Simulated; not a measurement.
# SrCd3: energies, forces and stress near the listed structure

How do energy, forces, pressure and gap of SrCd3 change under further strains and shifts, swapped elements, distortions that keep the symmetry, other functionals? Each case is one self-consistent run.

Method: DFT PBEsol, scalar-relativistic, plane waves, PAW.

## Step 1: The structure to begin with

The structure is cubic, space group Fm-3m (No. 225). Conventional cell: a = 7.438 Å, b = 7.438 Å, c = 7.438 Å, α = 90.00°, β = 90.00°, γ = 90.00°. Around Sr (site symmetry m-3m) lie 8 Cd at 3.22 Å. Around Cd (site symmetry -43m) lie 4 Sr at 3.22 Å and 4 Cd at 3.22 Å. Cd (site symmetry m-3m) is surrounded by 8 Cd at 3.22 Å.

As a file:

```
Sr Cd
1.0
     0.00000    3.71876    3.71876
     3.71876    0.00000    3.71876
     3.71876    3.71876    0.00000
Sr Cd
1 3
Direct
  0.00000 0.00000 0.00000
  0.25000 0.25000 0.25000
  0.75000 0.75000 0.75000
  0.50000 0.50000 0.50000
```

The structure comes from the Materials Project (structure only).

## Step 2: A distortion that keeps the symmetry

What differs from the listed cell: strain xx, yy, zz, yz, xz, xy = +3.9, +3.9, +3.9, +0.0, +0.0, +0.0 %.

Input file input.yaml:

```yaml
crystal:
  lattice:
    - [0.0, 3.8641278247, 3.8641278247]
    - [3.8641278247, 0.0, 3.8641278247]
    - [3.8641278247, 3.8641278247, 0.0]
  atoms:
    - { symbol: Sr, position: [0.0, 0.0, 0.0] }
    - { symbol: Cd, position: [0.25, 0.25, 0.25] }
    - { symbol: Cd, position: [0.75, 0.75, 0.75] }
    - { symbol: Cd, position: [0.5, 0.5, 0.5] }
basis:
  ecutwfc: 420
kpoints:
  mp_grid: { grid: [10, 10, 10] }
hamiltonian:
  xc: pbesol
scf:
  occupations: { method: gaussian, width: 0.1 }
output:
  forces: true
  stress: true
  eigenvalues: true
  populations: true
```

The program printed, cut to the lines that bear on the results:

```text
Warning: RAYON_NUM_THREADS=1 ignored (pool sized by the plan → 1); use --threads N
[...]
Pseudopotentials: kind: paw
Pseudopotential: Sr, paw, valence charge 10, recommended cutoff 420 eV (normal), Sr.paw
Pseudopotential: Cd, paw, valence charge 20, recommended cutoff 420 eV (normal), Cd.paw
Functional definition: PBEsol
[...]
Crystal: 4 atoms, lattice volume = 115.394 Å³
Basis set: ecut = 420 eV, 2229 PW (Γ), exchange–correlation on 80×80×80 points (8 copies of the dense FFT grid, shifted against one another)
Bands: 42, of which v1, the nominal top of the filled ones, is band 35 counted from 1 (34 counted from 0)
Symmetry: 48 space group operations
Space group: Fm-3m (ITA 225), of the structure as read, at distance tolerance 4.9e-5 Å
k-points: 47 of 1000
[...]
SCF iter   1: F=—  HF=-28045.076125 eV  |F-HF|=—  |Δ(HF+E_count)|=         —  Δρ=3.53e-3  dr2=1.45e-2  ethr=1.77e-3  ⟨swp⟩=8.3  Hψ=8269  notcnv=0  defer=4
[...]
SCF iter   7: F=-28045.074946 eV  HF=-28045.074946 eV  |F-HF|=1.28e-8  |Δ(HF+E_count)|=   3.47e-8  Δρ=3.60e-6  dr2=1.62e-8  ethr=1.43e-10  ⟨swp⟩=10.5  Hψ=8531  notcnv=0
[...]
SCF converged after 7 iterations
Free energy (F): -28045.074946 eV
[...]
E sigma→0 (E₀):  -28045.069773 eV
Entropy (-TS):   -0.010347 eV (-2.587 meV/atom)
Fermi energy:    10.051131 eV
[...]
--- Forces (eV/Å), atoms counted from 1 ---
  atom   1  Sr    -0.00000000     0.00000000     0.00000000
  atom   2  Cd     0.00000000     0.00000000    -0.00000000
  atom   3  Cd    -0.00000000     0.00000000    -0.00000000
  atom   4  Cd     0.00000000    -0.00000000    -0.00000000
[...]
--- Stress (GPa, compression-positive) ---
       -4.258839       0.000000       0.000000
        0.000000      -4.258839       0.000000
        0.000000       0.000000      -4.258839
  P = ⅓ Tr σ = -4.2588 GPa (-42.588 kbar)
--- Band table (eV; the first three rows and the last of 47) ---
[...]
--- Löwdin populations: 4 sites ---
  site symbol       q [e]
     0     Sr      9.0102
     1     Cd     19.6134
     2     Cd     19.6134
     3     Cd     19.5822
  spilling = 0.031154 (of n_electrons = 70.000000)
```

Wall time 10 s (1 thread of an Arm CPU, shared host); peak memory 0.44 GiB.

Site by site:

```
atom  Löwdin electrons
 Sr1              9.01
 Cd2             19.61
 Cd3             19.61
 Cd4             19.58
```

The Löwdin counts miss 2.18 of the 70 electrons, which the atomic orbitals do not span, so they are no charges.

## Step 3: Functional and cell changed: r2SCAN

What differs from the listed cell: strain xx, yy, zz, yz, xz, xy = +2.0, +2.0, +2.0, +0.0, +0.0, +0.0 %.

Input file input.yaml:

```yaml
crystal:
  lattice:
    - [0.0, 3.7935829202, 3.7935829202]
    - [3.7935829202, 0.0, 3.7935829202]
    - [3.7935829202, 3.7935829202, 0.0]
  atoms:
    - { symbol: Sr, position: [0.0, 0.0, 0.0] }
    - { symbol: Cd, position: [0.25, 0.25, 0.25] }
    - { symbol: Cd, position: [0.75, 0.75, 0.75] }
    - { symbol: Cd, position: [0.5, 0.5, 0.5] }
basis:
  ecutwfc: 500
kpoints:
  mp_grid: { grid: [10, 10, 10] }
hamiltonian:
  xc: r2scan
scf:
  occupations: { method: gaussian, width: 0.1 }
output:
  forces: true
  stress: true
  eigenvalues: true
```

The program printed, cut to the lines that bear on the results:

```text
Warning: RAYON_NUM_THREADS=1 ignored (pool sized by the plan → 1); use --threads N
[...]
Pseudopotentials: kind: paw
Pseudopotential: Sr, paw, valence charge 10, recommended cutoff 500 eV (meta_gga), Sr.paw
Pseudopotential: Cd, paw, valence charge 20, recommended cutoff 500 eV (meta_gga), Cd.paw
Functional definition: r2SCAN
[...]
Crystal: 4 atoms, lattice volume = 109.189 Å³
Basis set: ecut = 500 eV, 2733 PW (Γ), exchange–correlation on 160×160×160 points (64 copies of the dense FFT grid, shifted against one another)
Bands: 42, of which v1, the nominal top of the filled ones, is band 35 counted from 1 (34 counted from 0)
Symmetry: 48 space group operations
Space group: Fm-3m (ITA 225), of the structure as read, at distance tolerance 4.8e-5 Å
k-points: 47 of 1000
[...]
SCF iter   1: F=—  HF=-28360.532172 eV  |F-HF|=—  |Δ(HF+E_count)|=         —  Δρ=5.58e-3  dr2=4.15e-2  dr2_τ=1.76e-2  ethr=1.77e-3  ⟨swp⟩=8.4  Hψ=8364  notcnv=0  defer=10
[...]
SCF iter   8: F=-28360.589171 eV  HF=-28360.589171 eV  |F-HF|=1.12e-9  |Δ(HF+E_count)|=  2.91e-11  Δρ=4.65e-6  dr2=2.64e-8  dr2_τ=1.30e-9  ethr=1.43e-10  ⟨swp⟩=11.6  Hψ=8753  notcnv=0
[...]
SCF converged after 8 iterations
Free energy (F): -28360.589171 eV
[...]
E sigma→0 (E₀):  -28360.584704 eV
Entropy (-TS):   -0.008935 eV (-2.234 meV/atom)
Fermi energy:    10.912656 eV
[...]
--- Forces (eV/Å), atoms counted from 1 ---
  atom   1  Sr    -0.00000000    -0.00000000     0.00000000
  atom   2  Cd     0.00000000    -0.00000000     0.00000000
  atom   3  Cd     0.00000000    -0.00000000     0.00000000
  atom   4  Cd     0.00000000     0.00000000    -0.00000000
[...]
--- Stress (GPa, compression-positive) ---
       -2.018203      -0.000000      -0.000000
        0.000000      -2.018203      -0.000000
        0.000000       0.000000      -2.018203
  P = ⅓ Tr σ = -2.0182 GPa (-20.182 kbar)
--- Band table (eV; the first three rows and the last of 47) ---
[...]
```

Wall time 20 s (1 thread of an Arm CPU, shared host); peak memory 0.73 GiB.

## Step 4: One element swapped, cell strained: Sr → Mg, first probe

Against the listed cell: Mg takes all sites of Sr, and lengths are scaled by 0.948 as a first guess of the size; strain xx, yy, zz, yz, xz, xy = +3.0, +3.0, +3.0, +0.0, +0.0, +0.0 %.

Input file input.yaml:

```yaml
crystal:
  lattice:
    - [0.0, 3.632711044, 3.632711044]
    - [3.632711044, 0.0, 3.632711044]
    - [3.632711044, 3.632711044, 0.0]
  atoms:
    - { symbol: Mg, position: [0.0, 0.0, 0.0] }
    - { symbol: Cd, position: [0.25, 0.25, 0.25] }
    - { symbol: Cd, position: [0.75, 0.75, 0.75] }
    - { symbol: Cd, position: [0.5, 0.5, 0.5] }
basis:
  ecutwfc: 420
kpoints:
  mp_grid: { grid: [4, 4, 4] }
hamiltonian:
  xc: pbesol
scf:
  occupations: { method: gaussian, width: 0.1 }
output:
  forces: true
  stress: true
  eigenvalues: true
```

The program printed, cut to the lines that bear on the results:

```text
Warning: RAYON_NUM_THREADS=1 ignored (pool sized by the plan → 1); use --threads N
[...]
Pseudopotentials: kind: paw
Pseudopotential: Mg, paw, valence charge 10, recommended cutoff 420 eV (normal), Mg.paw
Pseudopotential: Cd, paw, valence charge 20, recommended cutoff 420 eV (normal), Cd.paw
Functional definition: PBEsol
[...]
Crystal: 4 atoms, lattice volume = 95.879 Å³
Basis set: ecut = 420 eV, 1893 PW (Γ), exchange–correlation on 72×72×72 points (8 copies of the dense FFT grid, shifted against one another)
Bands: 42, of which v1, the nominal top of the filled ones, is band 35 counted from 1 (34 counted from 0)
Symmetry: 48 space group operations
Space group: Fm-3m (ITA 225), of the structure as read, at distance tolerance 4.6e-5 Å
k-points: 8 of 64
[...]
SCF iter   1: F=—  HF=-26464.045735 eV  |F-HF|=—  |Δ(HF+E_count)|=         —  Δρ=4.36e-3  dr2=1.39e-2  ethr=1.77e-3  ⟨swp⟩=7.2  Hψ=1221  notcnv=0  defer=1
[...]
SCF iter   6: F=-26464.041102 eV  HF=-26464.041102 eV  |F-HF|=1.14e-8  |Δ(HF+E_count)|=   4.82e-8  Δρ=5.77e-6  dr2=2.45e-8  ethr=1.43e-10  ⟨swp⟩=7.0  Hψ=1343  notcnv=0
[...]
SCF converged after 6 iterations
Free energy (F): -26464.041102 eV
[...]
E sigma→0 (E₀):  -26464.036801 eV
Entropy (-TS):   -0.008603 eV (-2.151 meV/atom)
Fermi energy:    10.838842 eV
[...]
--- Forces (eV/Å), atoms counted from 1 ---
  atom   1  Mg    -0.00000000     0.00000000     0.00000000
  atom   2  Cd    -0.00000000     0.00000000     0.00000000
  atom   3  Cd    -0.00000000     0.00000000    -0.00000000
  atom   4  Cd     0.00000000    -0.00000000     0.00000000
[...]
--- Stress (GPa, compression-positive) ---
       -4.914311      -0.000000       0.000000
       -0.000000      -4.914311      -0.000000
        0.000000      -0.000000      -4.914311
  P = ⅓ Tr σ = -4.9143 GPa (-49.143 kbar)
--- Band table (eV; the first three rows and the last of 8) ---
[...]
```

Run time: 1.5 s. Hardware: 1 thread of an Arm CPU, shared host; peak memory 0.32 GiB.

## Step 5: Substitution of an element, cell strained: Sr → Mg

input.yaml: that of step 4 with these lines changed.

```diff
@@ -13,3 +13,3 @@
 kpoints:
-  mp_grid: { grid: [4, 4, 4] }
+  mp_grid: { grid: [10, 10, 10] }
 hamiltonian:
```

The program printed, cut to the lines that bear on the results:

```text
Warning: RAYON_NUM_THREADS=1 ignored (pool sized by the plan → 1); use --threads N
[...]
Pseudopotentials: kind: paw
Pseudopotential: Mg, paw, valence charge 10, recommended cutoff 420 eV (normal), Mg.paw
Pseudopotential: Cd, paw, valence charge 20, recommended cutoff 420 eV (normal), Cd.paw
Functional definition: PBEsol
[...]
Crystal: 4 atoms, lattice volume = 95.879 Å³
Basis set: ecut = 420 eV, 1893 PW (Γ), exchange–correlation on 72×72×72 points (8 copies of the dense FFT grid, shifted against one another)
Bands: 42, of which v1, the nominal top of the filled ones, is band 35 counted from 1 (34 counted from 0)
Symmetry: 48 space group operations
Space group: Fm-3m (ITA 225), of the structure as read, at distance tolerance 4.6e-5 Å
k-points: 47 of 1000
[...]
SCF iter   1: F=—  HF=-26464.099642 eV  |F-HF|=—  |Δ(HF+E_count)|=         —  Δρ=4.60e-3  dr2=1.72e-2  ethr=1.77e-3  ⟨swp⟩=6.8  Hψ=7119  notcnv=0  defer=9
[...]
SCF iter   7: F=-26464.093629 eV  HF=-26464.093629 eV  |F-HF|=3.84e-9  |Δ(HF+E_count)|=   8.53e-9  Δρ=3.66e-6  dr2=1.41e-8  ethr=1.43e-10  ⟨swp⟩=8.4  Hψ=8446  notcnv=0
[...]
SCF converged after 7 iterations
Free energy (F): -26464.093629 eV
[...]
E sigma→0 (E₀):  -26464.091199 eV
Entropy (-TS):   -0.004860 eV (-1.215 meV/atom)
Fermi energy:    10.870387 eV
[...]
--- Forces (eV/Å), atoms counted from 1 ---
  atom   1  Mg    -0.00000000     0.00000000    -0.00000000
  atom   2  Cd     0.00000000    -0.00000000    -0.00000000
  atom   3  Cd    -0.00000000     0.00000000     0.00000000
  atom   4  Cd     0.00000000    -0.00000000     0.00000000
[...]
--- Stress (GPa, compression-positive) ---
       -5.053761      -0.000000      -0.000000
       -0.000000      -5.053761       0.000000
        0.000000      -0.000000      -5.053761
  P = ⅓ Tr σ = -5.0538 GPa (-50.538 kbar)
--- Band table (eV; the first three rows and the last of 47) ---
[...]
```

Run time: 7 s. Hardware: 1 thread of an Arm CPU, shared host; peak memory 0.42 GiB.

## Step 6: A distortion that keeps the symmetry

Against the listed cell: strain xx, yy, zz, yz, xz, xy = -1.8, -1.8, -1.8, +0.0, +0.0, +0.0 %.

input.yaml: that of step 5 with these lines changed.

```diff
@@ -2,7 +2,7 @@
   lattice:
-    - [0.0, 3.632711044, 3.632711044]
-    - [3.632711044, 0.0, 3.632711044]
-    - [3.632711044, 3.632711044, 0.0]
+    - [0.0, 3.6531996758, 3.6531996758]
+    - [3.6531996758, 0.0, 3.6531996758]
+    - [3.6531996758, 3.6531996758, 0.0]
   atoms:
-    - { symbol: Mg, position: [0.0, 0.0, 0.0] }
+    - { symbol: Sr, position: [0.0, 0.0, 0.0] }
     - { symbol: Cd, position: [0.25, 0.25, 0.25] }
```

The program printed, cut to the lines that bear on the results:

```text
Warning: RAYON_NUM_THREADS=1 ignored (pool sized by the plan → 1); use --threads N
[...]
Pseudopotentials: kind: paw
Pseudopotential: Sr, paw, valence charge 10, recommended cutoff 420 eV (normal), Sr.paw
Pseudopotential: Cd, paw, valence charge 20, recommended cutoff 420 eV (normal), Cd.paw
Functional definition: PBEsol
[...]
Crystal: 4 atoms, lattice volume = 97.510 Å³
Basis set: ecut = 420 eV, 1917 PW (Γ), exchange–correlation on 72×72×72 points (8 copies of the dense FFT grid, shifted against one another)
Bands: 42, of which v1, the nominal top of the filled ones, is band 35 counted from 1 (34 counted from 0)
Symmetry: 48 space group operations
Space group: Fm-3m (ITA 225), of the structure as read, at distance tolerance 4.6e-5 Å
k-points: 47 of 1000
[...]
SCF iter   1: F=—  HF=-28045.340516 eV  |F-HF|=—  |Δ(HF+E_count)|=         —  Δρ=4.27e-3  dr2=1.66e-2  ethr=1.77e-3  ⟨swp⟩=7.8  Hψ=8116  notcnv=0  defer=10
[...]
SCF iter   7: F=-28045.338709 eV  HF=-28045.338709 eV  |F-HF|=2.10e-8  |Δ(HF+E_count)|=   4.02e-8  Δρ=4.82e-6  dr2=2.49e-8  ethr=1.43e-10  ⟨swp⟩=10.4  Hψ=8793  notcnv=0
[...]
SCF converged after 7 iterations
Free energy (F): -28045.338709 eV
[...]
E sigma→0 (E₀):  -28045.334098 eV
Entropy (-TS):   -0.009222 eV (-2.305 meV/atom)
Fermi energy:    12.369145 eV
[...]
--- Forces (eV/Å), atoms counted from 1 ---
  atom   1  Sr    -0.00000000     0.00000000     0.00000000
  atom   2  Cd     0.00000000    -0.00000000     0.00000000
  atom   3  Cd     0.00000000     0.00000000     0.00000000
  atom   4  Cd     0.00000000    -0.00000000     0.00000000
[...]
--- Stress (GPa, compression-positive) ---
        0.482955       0.000000      -0.000000
       -0.000000       0.482955       0.000000
       -0.000000      -0.000000       0.482955
  P = ⅓ Tr σ = 0.4830 GPa (4.830 kbar)
--- Band table (eV; the first three rows and the last of 47) ---
[...]
```

It took 7.4 s on 1 thread of an Arm CPU, shared host; peak memory 0.42 GiB.

## Step 7: A change within a subgroup

The change: strain xx, yy, zz, yz, xz, xy = +1.8, +10.1, +0.3, +0.0, +1.2, +0.0 %; atoms moved by 0.15 Å root mean square, at most 0.23 Å.

Input file input.yaml:

```yaml
crystal:
  lattice:
    - [0.0447738877, 4.0924969647, 3.7305499138]
    - [3.8298780318, 0.0, 3.7753238015]
    - [3.7851041441, 4.0924969647, 0.0447738877]
  atoms:
    - { symbol: Sr, position: [-0.0238087717, 0.0238087717, -0.0238087717] }
    - { symbol: Cd, position: [0.2517474865, 0.2482525135, 0.2517474865] }
    - { symbol: Cd, position: [0.7408597198, 0.7591402802, 0.7408597198] }
    - { symbol: Cd, position: [0.5312015655, 0.4687984345, 0.5312015655] }
basis:
  ecutwfc: 420
kpoints:
  mp_grid: { grid: [8, 8, 8] }
hamiltonian:
  xc: pbesol
scf:
  occupations: { method: gaussian, width: 0.1 }
output:
  forces: true
  stress: true
  eigenvalues: true
```

The program printed, cut to the lines that bear on the results:

```text
Warning: RAYON_NUM_THREADS=1 ignored (pool sized by the plan → 1); use --threads N
[...]
Pseudopotentials: kind: paw
Pseudopotential: Sr, paw, valence charge 10, recommended cutoff 420 eV (normal), Sr.paw
Pseudopotential: Cd, paw, valence charge 20, recommended cutoff 420 eV (normal), Cd.paw
Functional definition: PBEsol
[...]
Crystal: 4 atoms, lattice volume = 115.560 Å³
Basis set: ecut = 420 eV, 2259 PW (Γ), exchange–correlation on 80×72×80 points (8 copies of the dense FFT grid, shifted against one another)
Bands: 42, of which v1, the nominal top of the filled ones, is band 35 counted from 1 (34 counted from 0)
Symmetry: 2 space group operations
Space group: C2 (ITA 5), of the structure as read, at distance tolerance 4.9e-5 Å
k-points: 150 of 512 (time reversal used)
[...]
SCF iter   1: F=—  HF=-28044.985340 eV  |F-HF|=—  |Δ(HF+E_count)|=         —  Δρ=3.53e-3  dr2=1.31e-2  ethr=1.77e-3  ⟨swp⟩=8.3  Hψ=26691  notcnv=0  defer=9
[...]
SCF iter   7: F=-28044.984723 eV  HF=-28044.984723 eV  |F-HF|=2.66e-8  |Δ(HF+E_count)|=   6.93e-8  Δρ=5.51e-6  dr2=5.10e-8  ethr=1.43e-10  ⟨swp⟩=10.3  Hψ=27724  notcnv=0
[...]
SCF converged after 7 iterations
Free energy (F): -28044.984723 eV
[...]
E sigma→0 (E₀):  -28044.978740 eV
Entropy (-TS):   -0.011965 eV (-2.991 meV/atom)
Fermi energy:    10.030566 eV
[...]
--- Forces (eV/Å), atoms counted from 1 ---
  atom   1  Sr    -0.00000000     0.49935673     0.00000000
  atom   2  Cd     0.00000000    -0.30124412     0.00000000
  atom   3  Cd     0.00000000    -0.02002332    -0.00000000
  atom   4  Cd     0.00000000    -0.17806016     0.00000000
[...]
--- Stress (GPa, compression-positive) ---
       -3.499007      -0.000000      -0.808027
       -0.000000      -3.744822       0.000000
       -0.808027       0.000000      -3.420693
  P = ⅓ Tr σ = -3.5548 GPa (-35.548 kbar)
--- Band table (eV; the first three rows and the last of 150) ---
[...]
```

It took 46 s on 1 thread of an Arm CPU, shared host; peak memory 0.68 GiB.

## Step 8: All points side by side

| step | case | energy (meV/atom) | pressure (GPa) | largest force (eV/Å) | gap on the mesh (eV) |
| --- | --- | --- | --- | --- | --- |
| 2 | a distortion that keeps the symmetry | +0.0 | -4.3 | 0.00 | 0.00 |
| 3 | functional and cell changed: r2SCAN | n/a | -2.0 | 0.00 | 0.00 |
| 5 | substitution of an element, cell strained: Sr → Mg | n/a | -5.1 | 0.00 | 0.00 |
| 6 | a distortion that keeps the symmetry | -66.1 | 0.5 | 0.00 | 0.00 |
| 7 | a change within a subgroup | +22.8* | -3.6 | 0.50 | 0.00 |

Energies are counted from step 2, with the smearing taken to zero; a star marks another k mesh, which can shift energies by itself, so starred rows don't rank against the others. Other atoms or functionals have another zero of energy (n/a). A gap of 0.00 means none on the mesh at this level.

**Reading.** Among the distorted cells of the listed formula and level the largest force, 0.50 eV/Å, acts on Sr1 in step 7. The distorted cells of the listed formula and level show no gap on the mesh.
